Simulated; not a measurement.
# SnN3H7: one molecule under many settings

Aim: run SnN3H7 under a spread of inputs, and see what each costs and gives.

Method: the settings change from run to run; program: unnamed code, Gaussian basis.

1 further run of the same task is left out (for a known fault of the program). Runs told in other sessions of the task aren't counted.

## (1) The geometry

The structure was relaxed beforehand with PBE0-D4 in a triple-zeta def2 set. Sn takes a core potential in def2 sets; no spin-orbit term is included.

11 atoms, charge 0, spin multiplicity 1.

Atoms are counted from 1 here; the program's logs count them from 0.

Bond lengths: N1–Sn2 2.023 Å, N1–H5 1.011 Å, N1–H6 1.011 Å, Sn2–N3 2.018 Å, Sn2–N4 2.022 Å, Sn2–H7 1.712 Å, N3–H8 1.012 Å, N3–H9 1.012 Å, N4–H10 1.011 Å, N4–H11 1.012 Å. Angles: Sn2–N1–H5 114.0°, Sn2–N1–H6 114.8°, H5–N1–H6 108.4°, N1–Sn2–N3 114.2°, N1–Sn2–N4 106.7°, N1–Sn2–H7 107.6°, N3–Sn2–N4 100.4°, N3–Sn2–H7 108.3°, N4–Sn2–H7 120.0°, Sn2–N3–H8 113.9°, Sn2–N3–H9 112.7°, H8–N3–H9 107.5°, Sn2–N4–H10 115.0°, Sn2–N4–H11 113.3°, H10–N4–H11 108.1°.

## (2) PBE-QIDH/x2c-TZVPPall

This run has charge +1, multiplicity 2.

in.yaml

```yaml
crystal:
  periodic: [false, false, false]
  atoms:
    - {symbol: N, position_ang: [-0.709552, 1.735372, 0.334111]}
    - {symbol: Sn, position_ang: [0.489402, 0.126054, 0.075330]}
    - {symbol: N, position_ang: [0.202171, -1.344019, 1.427675]}
    - {symbol: N, position_ang: [-0.139301, -0.800091, -1.608546]}
    - {symbol: H, position_ang: [-1.588691, 1.677965, -0.162816]}
    - {symbol: H, position_ang: [-0.278776, 2.624516, 0.120331]}
    - {symbol: H, position_ang: [2.110336, 0.662886, 0.202831]}
    - {symbol: H, position_ang: [0.477016, -1.094242, 2.368793]}
    - {symbol: H, position_ang: [-0.759286, -1.658944, 1.463980]}
    - {symbol: H, position_ang: [-0.010001, -0.271241, -2.460801]}
    - {symbol: H, position_ang: [0.272082, -1.715256, -1.740390]}
basis:
  gaussian: {orbitals: x2c-TZVPPall}
total_charge: 1
magnetization: {spin_polarized: true, initial_magnetization: 1}
hamiltonian: {xc: {name: PBE-QIDH}}
output: {forces: true}
```

On the command line:

```bash
$ dft run in.yaml --threads 4 --pin off --events-out ev --progress --plain --max-ram 10444MiB
```

Standard output, shortened:

```text
Functional definition: PBE-QIDH
  name "PBE-QIDH"
  cite "Brémond, Sancho-García, Pérez-Jiménez & Adamo, J. Chem. Phys. 141, 031101 (2014) doi:10.1063/1.4890314"
  cite "Perdew, Burke & Ernzerhof, Phys. Rev. Lett. 77, 3865 (1996) doi:10.1103/PhysRevLett.77.3865"
[...]
1688 factors; integrals over basis functions are off by at most 1.1e-3 eV
[...]
mean field -172613.41474793 eV, -6343.4259904115 hartree, gradient 6.6e-6 eV, S^2 0.757252; 2 other end points of the search recorded, 0 dependent functions left out
21 core orbitals not correlated: weight in the atoms' cores, before any rotation towards them, 1.000 or more for the frozen orbitals, at most 0.000 for the correlated occupied ones
reference -172613.41476015 eV, -6343.4259908606 hartree; 18, 17 occupied and 212, 213 virtual orbitals, 1688 factors
second order -28.92911940 eV of doubles, -0.00000000 eV of singles
[...]
Total energy: -172623.05779995 eV, -6343.7803660369 hartree
Relativity: scalar
Atom 0 at    -0.709552     1.735372     0.334111 Å, force    -0.671921     1.213525    -1.476039 eV/Å
Atom 1 at     0.489402     0.126054     0.075330 Å, force     2.409894    -4.226523     0.266105 eV/Å
Atom 2 at     0.202171    -1.344019     1.427675 Å, force    -0.220391     0.898887    -0.260432 eV/Å
Atom 3 at    -0.139301    -0.800091    -1.608546 Å, force    -0.240448     1.091401     0.205111 eV/Å
Atom 4 at    -1.588691     1.677965    -0.162816 Å, force    -0.739568     0.222673     0.400886 eV/Å
Atom 5 at    -0.278776     2.624516     0.120331 Å, force    -0.164066     0.683680     0.612555 eV/Å
Atom 6 at     2.110336     0.662886     0.202831 Å, force    -0.553216     0.327737    -0.022359 eV/Å
Atom 7 at     0.477016    -1.094242     2.368793 Å, force     0.035257    -0.104244    -0.097871 eV/Å
Atom 8 at    -0.759286    -1.658944     1.463980 Å, force     0.139642    -0.077361    -0.036122 eV/Å
Atom 9 at    -0.010001    -0.271241    -2.460801 Å, force    -0.013355    -0.148551     0.093875 eV/Å
Atom 10 at     0.272082    -1.715256    -1.740390 Å, force     0.018172     0.118775     0.314292 eV/Å
Dipole moment:    -0.473040     1.143356    -0.048492 e Å
```

Run time: 58 s. Hardware: 4 threads of Arm Neoverse V1, shared host; peak memory 1.3 GiB.

Largest force 4.873 eV/Å, ⟨S²⟩ 0.757.

## (3) LC-wPBE/def2-TZVP

This run has charge +1, multiplicity 2, restricted open-shell orbitals, finite nuclei, a point charge of -1.00 e beside it.

Edit in.yaml of step 2 so:

```diff
@@ -15,6 +15,5 @@
 basis:
-  gaussian: {orbitals: x2c-TZVPPall}
+  gaussian: {orbitals: def2-TZVP, nuclear_model: gaussian, point_charges: [{charge: -1.00, position_ang: [4.892, -0.779, 0.115]}]}
 total_charge: 1
-magnetization: {spin_polarized: true, initial_magnetization: 1}
-hamiltonian: {xc: {name: PBE-QIDH}}
-output: {forces: true}
+magnetization: {spin_polarized: false, initial_magnetization: 1}
+hamiltonian: {xc: {name: LC-wPBE}}
```

Same command.

Standard output, shortened:

```text
Functional definition: LC-wPBE
  name "LC-wPBE"
  cite "Vydrov & Scuseria, J. Chem. Phys. 125, 234109 (2006) doi:10.1063/1.2409292"
  cite "Heyd & Scuseria, J. Chem. Phys. 120, 7274 (2004) doi:10.1063/1.1668634"
  cite "Ernzerhof & Perdew, J. Chem. Phys. 109, 3313 (1998) doi:10.1063/1.476928"
  cite "Perdew, Burke & Ernzerhof, Phys. Rev. Lett. 77, 3865 (1996) doi:10.1103/PhysRevLett.77.3865"
  parent pbe
[...]
1161 factors; their error is unknown
410 factors; integrals over basis functions are off by at most 1.5e-5 eV
[...]
mean field -10409.82451889 eV, -382.5539950367 hartree, gradient 3.0e-5 eV, S^2 0.750000; 10 other end points of the search recorded, 0 dependent functions left out
reference -10409.82451890 eV, -382.5539950369 hartree; 25, 24 occupied and 160, 161 virtual orbitals, 1161 factors
Total energy: -10409.82451890 eV, -382.5539950369 hartree
```

It took 16 s on 4 threads of Arm Neoverse V1, shared host; peak memory 0.58 GiB.

## (4) wB97X-V/def2-TZVPD

Edit in.yaml of step 3 so:

```diff
@@ -15,5 +15,4 @@
 basis:
-  gaussian: {orbitals: def2-TZVP, nuclear_model: gaussian, point_charges: [{charge: -1.00, position_ang: [4.892, -0.779, 0.115]}]}
-total_charge: 1
-magnetization: {spin_polarized: false, initial_magnetization: 1}
-hamiltonian: {xc: {name: LC-wPBE}}
+  gaussian: {orbitals: def2-TZVPD}
+hamiltonian: {xc: {name: wB97X-V}}
+output: {forces: true}
```

The command is unchanged.

Standard output, shortened:

```text
Functional definition: wB97X-V
  name "wB97X-V"
  cite "Mardirossian & Head-Gordon, Phys. Chem. Chem. Phys. 16, 9904 (2014) doi:10.1039/C3CP54374A"
  cite "Becke, J. Chem. Phys. 107, 8554 (1997) doi:10.1063/1.475007"
  cite "Vydrov & Van Voorhis, J. Chem. Phys. 133, 244103 (2010) doi:10.1063/1.3521275"
[...]
      + integral(e_c_pw_opposite_spin*poly(b97_u_opposite, cos0, cos1)) + vv10(b, c)
1358 factors; their error is unknown
484 factors; integrals over basis functions are off by at most 4.6e-6 eV
[...]
mean field -10416.20329007 eV, -382.7884105538 hartree, gradient 3.5e-5 eV, S^2 0.000000; 0 other end points of the search recorded, 0 dependent functions left out
[...]
reference -10416.20328703 eV, -382.7884104421 hartree; 25, 25 occupied and 205, 205 virtual orbitals, 1358 factors
Total energy: -10416.20328703 eV, -382.7884104421 hartree
[...]
Atom 1 at     0.489402     0.126054     0.075330 Å, force     0.036800    -0.008164     0.034997 eV/Å
Atom 2 at     0.202171    -1.344019     1.427675 Å, force     0.028079     0.101252    -0.084776 eV/Å
Atom 3 at    -0.139301    -0.800091    -1.608546 Å, force     0.047036     0.084283     0.116375 eV/Å
Atom 4 at    -1.588691     1.677965    -0.162816 Å, force    -0.077162     0.019714    -0.018963 eV/Å
Atom 5 at    -0.278776     2.624516     0.120331 Å, force     0.006036     0.076105     0.000176 eV/Å
Atom 6 at     2.110336     0.662886     0.202831 Å, force    -0.081407    -0.027975    -0.026696 eV/Å
Atom 7 at     0.477016    -1.094242     2.368793 Å, force     0.020988    -0.017786     0.080190 eV/Å
Atom 8 at    -0.759286    -1.658944     1.463980 Å, force    -0.061171    -0.053494     0.011759 eV/Å
Atom 9 at    -0.010001    -0.271241    -2.460801 Å, force    -0.016994     0.019153    -0.079834 eV/Å
Atom 10 at     0.272082    -1.715256    -1.740390 Å, force     0.007243    -0.073952    -0.028123 eV/Å
Dipole moment:     0.105348     0.190453    -0.185479 e Å
```

Wall time 10 s (4 threads of Arm Neoverse V1, shared host); peak memory 0.87 GiB.

Largest force 0.151 eV/Å, dipole 1.37 D.

## (5) PBE0-DH/def2-SVPD

Edit in.yaml of step 4 so:

```diff
@@ -15,4 +15,4 @@
 basis:
-  gaussian: {orbitals: def2-TZVPD}
-hamiltonian: {xc: {name: wB97X-V}}
+  gaussian: {orbitals: def2-SVPD}
+hamiltonian: {xc: {name: PBE0-DH}}
 output: {forces: true}
```

The command is unchanged.

Standard output, shortened:

```text
Functional definition: PBE0-DH
  name "PBE0-DH"
  cite "Brémond & Adamo, J. Chem. Phys. 135, 024106 (2011) doi:10.1063/1.3604569"
  cite "Perdew, Burke & Ernzerhof, Phys. Rev. Lett. 77, 3865 (1996) doi:10.1103/PhysRevLett.77.3865"
[...]
1561 factors; integrals over basis functions are off by at most 1.2e-3 eV
[...]
mean field -10401.82422360 eV, -382.2599896075 hartree, gradient 7.4e-6 eV, S^2 0.000000; 0 other end points of the search recorded, 0 dependent functions left out
7 core orbitals not correlated: weight in the atoms' cores, before any rotation towards them, 1.000 or more for the frozen orbitals, at most 0.000 for the correlated occupied ones
reference -10401.82424972 eV, -382.2599905677 hartree; 18, 18 occupied and 123, 123 virtual orbitals, 1561 factors
second order -23.32082098 eV of doubles, -0.00000000 eV of singles
[...]
Atom 1 at     0.489402     0.126054     0.075330 Å, force     0.263043     0.074913     0.064722 eV/Å
Atom 2 at     0.202171    -1.344019     1.427675 Å, force    -0.034354    -0.050733     0.120504 eV/Å
Atom 3 at    -0.139301    -0.800091    -1.608546 Å, force     0.048006    -0.028308    -0.114952 eV/Å
Atom 4 at    -1.588691     1.677965    -0.162816 Å, force    -0.068011     0.023654     0.013964 eV/Å
Atom 5 at    -0.278776     2.624516     0.120331 Å, force    -0.023336     0.070933     0.027023 eV/Å
Atom 6 at     2.110336     0.662886     0.202831 Å, force    -0.054507    -0.019977    -0.019738 eV/Å
Atom 7 at     0.477016    -1.094242     2.368793 Å, force     0.016226    -0.058668     0.047691 eV/Å
Atom 8 at    -0.759286    -1.658944     1.463980 Å, force    -0.027800    -0.065281     0.009398 eV/Å
Atom 9 at    -0.010001    -0.271241    -2.460801 Å, force    -0.051918    -0.013573    -0.057570 eV/Å
Atom 10 at     0.272082    -1.715256    -1.740390 Å, force    -0.026884    -0.058293    -0.032538 eV/Å
Dipole moment:     0.096757     0.187731    -0.185200 e Å
```

Run time: 7.5 s. Hardware: 4 threads of Arm Neoverse V1, shared host; peak memory 0.56 GiB.

Largest force 0.281 eV/Å, dipole 1.35 D.

## (6) B97/def2-TZVP

This run has atoms shaken by 0.03 Å.

in.yaml

```yaml
crystal:
  periodic: [false, false, false]
  atoms:
    - {symbol: N, position_ang: [-0.704128, 1.718292, 0.322256]}
    - {symbol: Sn, position_ang: [0.492760, 0.119052, 0.095004]}
    - {symbol: N, position_ang: [0.198580, -1.332517, 1.396631]}
    - {symbol: N, position_ang: [-0.173770, -0.809428, -1.603296]}
    - {symbol: H, position_ang: [-1.582904, 1.692277, -0.133682]}
    - {symbol: H, position_ang: [-0.270823, 2.603826, 0.155666]}
    - {symbol: H, position_ang: [2.161773, 0.697085, 0.171070]}
    - {symbol: H, position_ang: [0.450097, -1.086969, 2.332690]}
    - {symbol: H, position_ang: [-0.724147, -1.598420, 1.461996]}
    - {symbol: H, position_ang: [0.045124, -0.251697, -2.426108]}
    - {symbol: H, position_ang: [0.243503, -1.638109, -1.740986]}
basis:
  gaussian: {orbitals: def2-TZVP}
hamiltonian: {xc: {name: B97}}
output: {forces: true}
```

Launched as before.

Standard output, shortened:

```text
Functional definition: B97
  name "B97"
  cite "Becke, J. Chem. Phys. 107, 8554 (1997) doi:10.1063/1.475007"
[...]
      + integral(e_c_pw_opposite_spin*poly(b97_u_opposite, cos0, cos1, cos2))
1205 factors; their error is unknown
[...]
mean field -10416.80755214 eV, -382.8106167753 hartree, gradient 2.4e-5 eV, S^2 0.000000; 0 other end points of the search recorded, 0 dependent functions left out
[...]
reference -10416.80758477 eV, -382.8106179745 hartree; 25, 25 occupied and 160, 160 virtual orbitals, 1205 factors
Total energy: -10416.80758477 eV, -382.8106179745 hartree
Atom 0 at    -0.704128     1.718292     0.322256 Å, force     0.504307     0.002874     0.704731 eV/Å
Atom 1 at     0.492760     0.119052     0.095004 Å, force     0.802999     0.663328    -1.037666 eV/Å
Atom 2 at     0.198580    -1.332517     1.396631 Å, force     2.056037    -0.144925     0.452609 eV/Å
Atom 3 at    -0.173770    -0.809428    -1.603296 Å, force    -1.547468     3.962174     0.379877 eV/Å
Atom 4 at    -1.582904     1.692277    -0.133682 Å, force    -0.900915    -0.091239    -0.504955 eV/Å
Atom 5 at    -0.270823     2.603826     0.155666 Å, force     0.209238     0.511430    -0.075206 eV/Å
Atom 6 at     2.161773     0.697085     0.171070 Å, force    -0.566944    -0.216063     0.022793 eV/Å
Atom 7 at     0.450097    -1.086969     2.332690 Å, force     0.458480     0.141030     0.637988 eV/Å
Atom 8 at    -0.724147    -1.598420     1.461996 Å, force    -2.654364    -0.885501    -0.098177 eV/Å
Atom 9 at     0.045124    -0.251697    -2.426108 Å, force    -0.198695     0.031329     0.033395 eV/Å
Atom 10 at     0.243503    -1.638109    -1.740986 Å, force     1.837324    -3.974437    -0.515390 eV/Å
Dipole moment:     0.092447     0.198484    -0.097340 e Å
```

It took 5.5 s on 4 threads of Arm Neoverse V1, shared host; peak memory 0.49 GiB.

Largest force 4.409 eV/Å, dipole 1.15 D.

## (7) rPW86-PBE/def2-mTZVPP

Set apart from the defaults: atoms shaken by 0.08 Å, density fitting with def2-universal-jkfit.

in.yaml

```yaml
crystal:
  periodic: [false, false, false]
  atoms:
    - {symbol: N, position_ang: [-0.673466, 1.718432, 0.276123]}
    - {symbol: Sn, position_ang: [0.566326, 0.161394, 0.059058]}
    - {symbol: N, position_ang: [0.321929, -1.263687, 1.364961]}
    - {symbol: N, position_ang: [-0.210053, -0.895233, -1.556280]}
    - {symbol: H, position_ang: [-1.649001, 1.638419, -0.346625]}
    - {symbol: H, position_ang: [-0.263313, 2.593265, 0.091984]}
    - {symbol: H, position_ang: [2.052191, 0.726878, 0.290019]}
    - {symbol: H, position_ang: [0.528209, -1.156632, 2.299915]}
    - {symbol: H, position_ang: [-0.829594, -1.556845, 1.462498]}
    - {symbol: H, position_ang: [0.024419, -0.251796, -2.607883]}
    - {symbol: H, position_ang: [0.303433, -1.768634, -1.636568]}
basis:
  gaussian: {orbitals: def2-mTZVPP, fitting: {mean_field: def2-universal-jkfit}}
hamiltonian: {xc: {name: rPW86-PBE}}
```

Launched as before.

Standard output:

```text
Functional definition: rPW86-PBE
  name "rPW86-PBE"
  cite "Murray, Lee & Langreth, J. Chem. Theory Comput. 5, 2754 (2009) doi:10.1021/ct900365q"
  cite "Perdew, Burke & Ernzerhof, Phys. Rev. Lett. 77, 3865 (1996) doi:10.1103/PhysRevLett.77.3865"
  parent pbe
  exchange = rpw86_x
  correlation = pbe_c
575 factors; integrals over basis functions are off by at most 4.3e-1 eV
mean field evaluation 1: about -10401.9934 eV, gradient 1.2e2 eV
mean field evaluation 2: about -10262.7517 eV, gradient 2.3e2 eV
mean field evaluation 4: about -10430.2997 eV, gradient 1.8e1 eV
mean field evaluation 8: about -10431.1925 eV, gradient 9.7e-2 eV
mean field evaluation 16: about -10431.1924 eV, gradient 3.7e-5 eV
mean field -10431.19238434 eV, -383.3392496082 hartree, gradient 3.7e-5 eV, S^2 0.000000; 0 other end points of the search recorded, 0 dependent functions left out
reference -10431.19251095 eV, -383.3392542613 hartree; 25, 25 occupied and 118, 118 virtual orbitals, 575 factors
Total energy: -10431.19251095 eV, -383.3392542613 hartree
```

Wall time 2.3 s (4 threads of Arm Neoverse V1, shared host).

## (8) B3LYP/def2-TZVPD

Set apart from the defaults: the search for lower states set to light.

in.yaml

```yaml
crystal:
  periodic: [false, false, false]
  atoms:
    - {symbol: N, position_ang: [-0.709552, 1.735372, 0.334111]}
    - {symbol: Sn, position_ang: [0.489402, 0.126054, 0.075330]}
    - {symbol: N, position_ang: [0.202171, -1.344019, 1.427675]}
    - {symbol: N, position_ang: [-0.139301, -0.800091, -1.608546]}
    - {symbol: H, position_ang: [-1.588691, 1.677965, -0.162816]}
    - {symbol: H, position_ang: [-0.278776, 2.624516, 0.120331]}
    - {symbol: H, position_ang: [2.110336, 0.662886, 0.202831]}
    - {symbol: H, position_ang: [0.477016, -1.094242, 2.368793]}
    - {symbol: H, position_ang: [-0.759286, -1.658944, 1.463980]}
    - {symbol: H, position_ang: [-0.010001, -0.271241, -2.460801]}
    - {symbol: H, position_ang: [0.272082, -1.715256, -1.740390]}
basis:
  gaussian: {orbitals: def2-TZVPD}
hamiltonian: {xc: {name: B3LYP}}
scf: {lower_state_search: light}
output: {forces: true}
```

The command is unchanged.

Standard output, shortened:

```text
Functional definition: B3LYP
  name "B3LYP"
  cite "Stephens, Devlin, Chabalowski & Frisch, J. Phys. Chem. 98, 11623 (1994) doi:10.1021/j100096a001"
  cite "Becke, Phys. Rev. A 38, 3098 (1988) doi:10.1103/PhysRevA.38.3098"
  cite "Lee, Yang & Parr, Phys. Rev. B 37, 785 (1988) doi:10.1103/PhysRevB.37.785"
  cite "Vosko, Wilk & Nusair, Can. J. Phys. 58, 1200 (1980) doi:10.1139/p80-159"
[...]
1358 factors; their error is unknown
[...]
mean field -10420.24557840 eV, -382.9369619101 hartree, gradient 6.0e-5 eV, S^2 0.000000; 0 other end points of the search recorded, 0 dependent functions left out
[...]
reference -10420.24590647 eV, -382.9369739664 hartree; 25, 25 occupied and 205, 205 virtual orbitals, 1358 factors
Total energy: -10420.24590647 eV, -382.9369739664 hartree
Atom 0 at    -0.709552     1.735372     0.334111 Å, force    -0.156178     0.207142     0.057431 eV/Å
Atom 1 at     0.489402     0.126054     0.075330 Å, force     0.311853     0.109774     0.006832 eV/Å
Atom 2 at     0.202171    -1.344019     1.427675 Å, force    -0.023973    -0.197405     0.169319 eV/Å
Atom 3 at    -0.139301    -0.800091    -1.608546 Å, force    -0.097712    -0.126541    -0.208120 eV/Å
Atom 4 at    -1.588691     1.677965    -0.162816 Å, force    -0.069557     0.028815    -0.018825 eV/Å
Atom 5 at    -0.278776     2.624516     0.120331 Å, force     0.002145     0.073081    -0.004558 eV/Å
Atom 6 at     2.110336     0.662886     0.202831 Å, force     0.072090     0.021043     0.011469 eV/Å
Atom 7 at     0.477016    -1.094242     2.368793 Å, force     0.014842    -0.015809     0.069744 eV/Å
Atom 8 at    -0.759286    -1.658944     1.463980 Å, force    -0.052225    -0.049417     0.021860 eV/Å
Atom 9 at    -0.010001    -0.271241    -2.460801 Å, force    -0.009047     0.014140    -0.066144 eV/Å
Atom 10 at     0.272082    -1.715256    -1.740390 Å, force     0.007762    -0.064824    -0.039008 eV/Å
Dipole moment:     0.094027     0.179444    -0.179386 e Å
```

It took 4.3 s on 4 threads of Arm Neoverse V1, shared host; peak memory 0.64 GiB.

Largest force 0.331 eV/Å, dipole 1.30 D.

## (9) The runs in one table

```tsv
level	charge	multiplicity	geometry	functions	energy (eV)	time
PBE-QIDH/x2c-TZVPPall	1	2	relaxed	251	-172623.058	58 s
LC-wPBE/def2-TZVP	1	2	relaxed, point charge	185	-10409.825	16 s
wB97X-V/def2-TZVPD	0	1	relaxed	230	-10416.203	10 s
PBE0-DH/def2-SVPD	0	1	relaxed	148	-10404.739	7.5 s
B97/def2-TZVP	0	1	shaken	185	-10416.808	5.5 s
rPW86-PBE/def2-mTZVPP	0	1	shaken	143	-10431.193	2.3 s
B3LYP/def2-TZVPD	0	1	relaxed	230	-10420.246	4.3 s
```

## (10) Summary of results

```
                                         quantity                         value
                                             runs                             7
                                         quickest  rPW86-PBE/def2-mTZVPP, 2.3 s
                                          slowest   PBE-QIDH/x2c-TZVPPall, 58 s
spread of total energies, same state and geometry                       15.5 eV
                  dipole, same state and geometry                1.30 to 1.37 D
```

What this shows: Run time spans a factor of 25, from rPW86-PBE/def2-mTZVPP to PBE-QIDH/x2c-TZVPPall. The jobs differ in tasks and options as well as level. At the PBE0-D4/def2-TZVP geometry and in the same state, the sound runs without point charges leave forces up to 0.33 eV/Å (B3LYP/def2-TZVPD), against 4.4 eV/Å where the atoms were moved. At that geometry and state the dipole changes by 6 % between the lowest and highest value.
